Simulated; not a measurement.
**BP: optical response**

This session takes BP and sets out to get the dielectric function, derive Seebeck coefficients and conductivity over τ and read the electric field gradients at the nuclei.

Computed with an electronic-structure code (DFT PBEsol, scalar-relativistic, plane waves, PAW, unless a step's input says otherwise).

1 further run of the same task is left out (set aside as unsound or not needed).

## Step 1: The structure to begin with

Symmetry: P6_3mc, No. 186, hexagonal system. Conventional cell: a = 3.179 Å, b = 3.179 Å, c = 5.274 Å, α = 90.00°, β = 90.00°, γ = 120.00°. B (site symmetry 3m) has 4 P at 1.95 to 1.97 Å as nearest neighbours. P (site symmetry 3m) has 4 B at 1.95 to 1.97 Å as nearest neighbours.

Structure file:

```
CELL_PARAMETERS angstrom
3.17930 0.00000 0.00000
-1.58965 2.75335 0.00000
0.00000 0.00000 5.27444
ATOMIC_POSITIONS crystal
B 0.66667 0.33333 0.50045
B 0.33333 0.66667 0.00045
P 0.66667 0.33333 0.87455
P 0.33333 0.66667 0.37455
```

It goes back to an entry of the Materials Project, which need not be the stable form.

It is the result of an earlier relaxation at this level (volume 11.54 Å³/atom; gap on the mesh: 0.83 eV).

## Step 2: Optical spectrum

The input, input.yaml:

```yaml
crystal:
  lattice:
    - [3.1792999974, 0.0, 0.0]
    - [-1.5896499987, 2.753354564, 0.0]
    - [0.0, 0.0, 5.2744374104]
  atoms:
    - { symbol: B, position: [0.6666666667, 0.3333333333, 0.5004522514] }
    - { symbol: B, position: [0.3333333333, 0.6666666667, 0.0004522514] }
    - { symbol: P, position: [0.6666666667, 0.3333333333, 0.8745477486] }
    - { symbol: P, position: [0.3333333333, 0.6666666667, 0.3745477486] }
basis:
  ecutwfc: 420
kpoints:
  mp_grid: { grid: [12, 12, 6] }
hamiltonian:
  xc: pbesol
scf:
  occupations: { method: gaussian, width: 0.01 }
  n_extra_bands: 16
output:
  eigenvalues: true
  optics: { e_range: [0, 14], sigma: 0.1, nscf_kmesh: { grid: [18, 18, 8] } }
checkpoint:
  read: start.run
  write: ck
  compress: false
  write_wavefunctions: false
  write_every: 100000
```

On the command line:

```console
$ dft run input.yaml --threads 1 --pin off --max-ram 3072MiB --backend cpu --events-out ev --progress --plain --runs-dir out
```

Output:

```text
Warning: checkpoint.read: basis.xc_grid differs: saved 2, current 1 (points along each axis for each point of the dense box; where the key is left out runs that use forces, runs that use the stress, dielectric runs by a finite field, finite-displacement phonons, runs of phonons.displacement_patterns under a GGA or a meta-GGA, phonons by method: dfpt, dielectric runs by the response, runs on support functions, runs on PAW files under a meta-GGA or a hybrid on one, runs at kind: all_electron or under a hybrid on a GGA, runs under a text's formulas of a gradient, and runs on PAW files that evaluate rPW86 or Becke's exchange or LYP's correlation can take a finer level, which can go by the root key accuracy; a number is taken as typed: the saved number, typed, holds this deck to the state's level, where the deck is accepted there); the SCF iterates at this deck's level from the saved density; a trajectory continued from that state goes on on another energy surface; basis.xc_grid: 2, typed and accepted, keeps it on the saved one
Warning: RAYON_NUM_THREADS=1 ignored (pool sized by the plan → 1); use --threads N
scf.n_extra_bands = 16 over 8 filled bands (N_el = 16.0): the run solves 24 bands
Engine: dft, x86_64-unknown-linux-gnu
Pseudopotentials: kind: paw
Pseudopotential: B, paw, valence charge 3, recommended cutoff 420 eV (normal), B.paw
Pseudopotential: P, paw, valence charge 5, recommended cutoff 420 eV (normal), P.paw
Functional definition: PBEsol
  exchange = pbesol_x
  correlation = pbesol_c
Crystal: 4 atoms, lattice volume = 46.171 Å³
Basis set: ecut = 420 eV, 893 PW (Γ)
Bands: 24, of which v1, the nominal top of the filled ones, is band 8 counted from 1 (7 counted from 0)
Symmetry: 12 space group operations
Space group: P63mc (ITA 186), of the structure as read, at distance tolerance 3.6e-5 Å
k-points: 76 of 864 (time reversal used)
Non-local potential: B, projectors of the file, l = 0: 2, l = 1: 2, l = 2: 1
Non-local potential: P, projectors of the file, l = 0: 2, l = 1: 2, l = 2: 2
PAW form: soft (Blöchl's): semilocal exchange-correlation on the pseudo side does not see the compensation charge
PAW frozen core: B, regenerated for the run's functional, and the local potential with it (the file was generated under x = pbe(κ = 0.804, μ = 0.2195149727645171), c = pbe(β = 0.06672455060314922))
PAW frozen core: P, regenerated for the run's functional, and the local potential with it (the file was generated under x = pbe(κ = 0.804, μ = 0.2195149727645171), c = pbe(β = 0.06672455060314922))
PAW one-centre angular grid: B, 110 points (default); XC on 64 Gauss nodes
PAW one-centre angular grid: P, 110 points (default); XC on 64 Gauss nodes
Initial density: read from a saved state, or passed on in memory by an earlier SCF of this step, an earlier step, the calling program or the single point that the run made first
Initial wavefunctions: pseudopotential atomic-orbital guess
Functional: x = pbesol(κ = 0.804, μ = 0.12345679012345678), c = pbesol(β = 0.046)
iter 1 solved again at ethr=1.20e-6 eV; its pass at ethr=3.10e-3 eV (dr2=1.91e-4 eV) is discarded
SCF iter   1: F=—  HF=-1787.141028 eV  |F-HF|=—  |Δ(HF+E_count)|=         —  Δρ=1.06e-6  dr2=4.27e-10  ethr=1.20e-6  ⟨swp⟩=4.2  Hψ=16602  notcnv=0
eigensolver tolerance schedule: the retry pair's looser diagonalisation over-reported the residual by 447829.45 of it (diagonalisation noise at an unbounded share of the residual, at the tolerance the schedule requests for it); recorded, not acted on — ethr = c·dr2/N_el stays at c = 1.0e-1
preconditioner: auto → none  [insulator: Δε(μ)=0.825 eV  Ē_g=17.195 eV  σ=0.010 eV  W_gap=1.00  n_scr=8 (ndim 8)  ℏωp=21.9 eV  f_vac=0.000  D(μ)=0.00/eV (n_scr^D=0)  ε∞_Penn≈2.6]
SCF iter   2: F=—  HF=-1787.141028 eV  |F-HF|=—  |Δ(HF+E_count)|=   2.87e-7  Δρ=4.65e-7  dr2=6.37e-11  ethr=2.67e-12  ⟨swp⟩=4.2  Hψ=3272  notcnv=0
SCF iter   3: F=—  HF=-1787.141028 eV  |F-HF|=—  |Δ(HF+E_count)|=  8.64e-12  Δρ=2.85e-7  dr2=2.02e-11  ethr=1.00e-12  ⟨swp⟩=1.0  Hψ=1824  notcnv=0
iter 4 did not close the SCF: its close was put off for the readings that it lacked (scf_convergence_deferred on its scf_iter line)
SCF iter   4: F=-1787.141028 eV  HF=-1787.141028 eV  |F-HF|=6.82e-13  |Δ(HF+E_count)|=  6.82e-13  Δρ=2.20e-8  dr2=1.80e-13  ethr=1.00e-12  ⟨swp⟩=1.0  Hψ=1826  notcnv=0
iter 5 did not close the SCF: its close was put off for the readings that it lacked (scf_convergence_deferred on its scf_iter line)
SCF iter   5: F=-1787.141028 eV  HF=-1787.141028 eV  |F-HF|=4.55e-13  |Δ(HF+E_count)|=  2.27e-13  Δρ=1.39e-8  dr2=5.84e-14  ethr=1.00e-12  ⟨swp⟩=1.1  Hψ=1828  notcnv=0
iter 6 did not close the SCF: its close was put off for the readings that it lacked (scf_convergence_deferred on its scf_iter line)
SCF iter   6: F=-1787.141028 eV  HF=-1787.141028 eV  |F-HF|=4.55e-13  |Δ(HF+E_count)|=    0.00e0  Δρ=6.40e-9  dr2=1.35e-14  ethr=1.00e-12  ⟨swp⟩=1.1  Hψ=1831  notcnv=0
iter 7 did not close the SCF: its close was put off for the readings that it lacked (scf_convergence_deferred on its scf_iter line)
SCF iter   7: F=-1787.141028 eV  HF=-1787.141028 eV  |F-HF|=0.00e0  |Δ(HF+E_count)|=  4.55e-13  Δρ=2.25e-9  dr2=1.52e-15  ethr=1.00e-12  ⟨swp⟩=1.2  Hψ=1859  notcnv=0
SCF iter   8: F=-1787.141028 eV  HF=-1787.141028 eV  |F-HF|=4.55e-13  |Δ(HF+E_count)|=    0.00e0  Δρ=8.09e-10  dr2=2.14e-16  ethr=1.00e-12  ⟨swp⟩=2.0  Hψ=6885  notcnv=0
SCF 1 converged in 8 iterations: F = -1787.141028 eV  dr2 = 2.14e-16
NSCF: frozen V_eff on 185 k-points
Optics k sum: 0 of 185 k-points
[...]
SCF converged after 8 iterations
Free energy (F): -1787.141028 eV
Harris-Foulkes:  -1787.141028 eV  (|F-HF|=4.55e-13)
Internal energy: -1787.141028 eV  (E = F + TS)
E sigma→0 (E₀):  -1787.141028 eV
Fermi energy:    10.115971 eV
--- Per-component energies (eV) ---
  E_band       = 45.239068
  E_kinetic    = 243.962920
  E_local      = -134.950828  (includes V_loc(G=0)·N_el)
  E_nonlocal   = 90.558314
  E_hartree    = 33.824427
  E_xc         = -188.783704
  E_vxc        = -201.236289  (∫ρ·V_xc dr)
  E_paw        = -1259.295778  (= ΣΔE_a)
  E_vpaw       = -20.743904  (= ΣTr[D̂ρ^β])
  E_aug_tail   = 0.000000  (compensation charges beyond the density's cutoff)
  E_ewald      = -572.577993
  E_core_change = 0.121614  (= ΣΔE_core)
  E_smearing   = -0.000000  (= −TS)
  E_closure    = -0.000000  (closes the sum)
  Σ components = -1787.141028   (vs F -1787.141028, Δ=0.00e0)
--- Band table (eV; the first three rows and the last of 76) ---
  k-point 0: bands = ["-6.2203", "-2.9254", "0.1956", "7.5547", "7.5547", "9.2469", "9.7033", "9.7033", "12.3951", "12.3951", "12.8646", "12.8954", "15.4426", "15.4426", "17.6109", "18.8660", "18.8660", "19.8222", "21.5372", "22.0735", "22.3850", "22.3850", "24.3039", "26.6105"]
  k-point 1: bands = ["-6.0962", "-3.4320", "0.9301", "7.6537", "7.6537", "8.2845", "9.4660", "9.4660", "12.6163", "12.6163", "12.9590", "13.2466", "15.1700", "15.1700", "17.8880", "19.2401", "19.2401", "19.9463", "21.3043", "22.7142", "22.8259", "22.8259", "23.5912", "26.2698"]
  k-point 2: bands = ["-5.7268", "-4.3212", "2.4934", "6.4000", "7.9422", "7.9422", "8.9450", "8.9450", "13.1359", "13.1395", "13.1395", "13.4989", "14.5345", "14.5345", "18.7589", "20.2914", "20.2914", "20.3372", "20.7133", "22.2995", "23.2888", "23.2888", "24.4044", "25.1536"]
  k-point 75: bands = ["-1.4931", "-1.4931", "0.9054", "0.9054", "3.0832", "3.0832", "6.8077", "6.8077", "12.7830", "12.7830", "14.4389", "14.4389", "17.8620", "17.8620", "19.1215", "19.1215", "19.7129", "19.7129", "24.5549", "24.5549", "27.7879", "27.7879", "28.4369", "28.4369"]
```

It took 98 s on 1 thread of Intel Xeon Platinum 8488C (Sapphire Rapids), shared host; peak memory 0.94 GiB.

This is the independent-particle response: no local fields and no excitons. The solved bands cover transitions up to 12.0 eV in what follows. Bands above them add 0.03 to ε₁ at zero energy, put in as a constant. From optics.tsv, light polarised along z:

| E (eV) | ε₁ | ε₂ |
| --- | --- | --- |
| 0.5 | 10.08 | 0.00 |
| 1.0 | 10.31 | 0.00 |
| 1.5 | 10.71 | 0.00 |
| 2.0 | 11.38 | 0.00 |
| 2.5 | 12.52 | 0.00 |
| 3.0 | 14.35 | 0.67 |
| 3.5 | 16.87 | 2.49 |
| 4.0 | 17.69 | 5.98 |
| 4.5 | 18.75 | 8.07 |
| 5.0 | 24.58 | 12.05 |
| 5.5 | 23.58 | 37.33 |
| 6.0 | -8.90 | 27.98 |
| 6.5 | -9.80 | 18.49 |
| 7.0 | -8.86 | 11.89 |
| 7.5 | -7.76 | 8.49 |
| 8.0 | -6.47 | 6.06 |
| 8.5 | -4.85 | 5.21 |
| 9.0 | -3.90 | 4.87 |
| 9.5 | -4.30 | 4.46 |
| 10.0 | -4.20 | 3.70 |
| 10.5 | -3.77 | 2.91 |
| 11.0 | -3.52 | 2.23 |
| 11.5 | -2.99 | 1.76 |
| 12.0 | -2.58 | 1.52 |

[end of part 1 of 2]
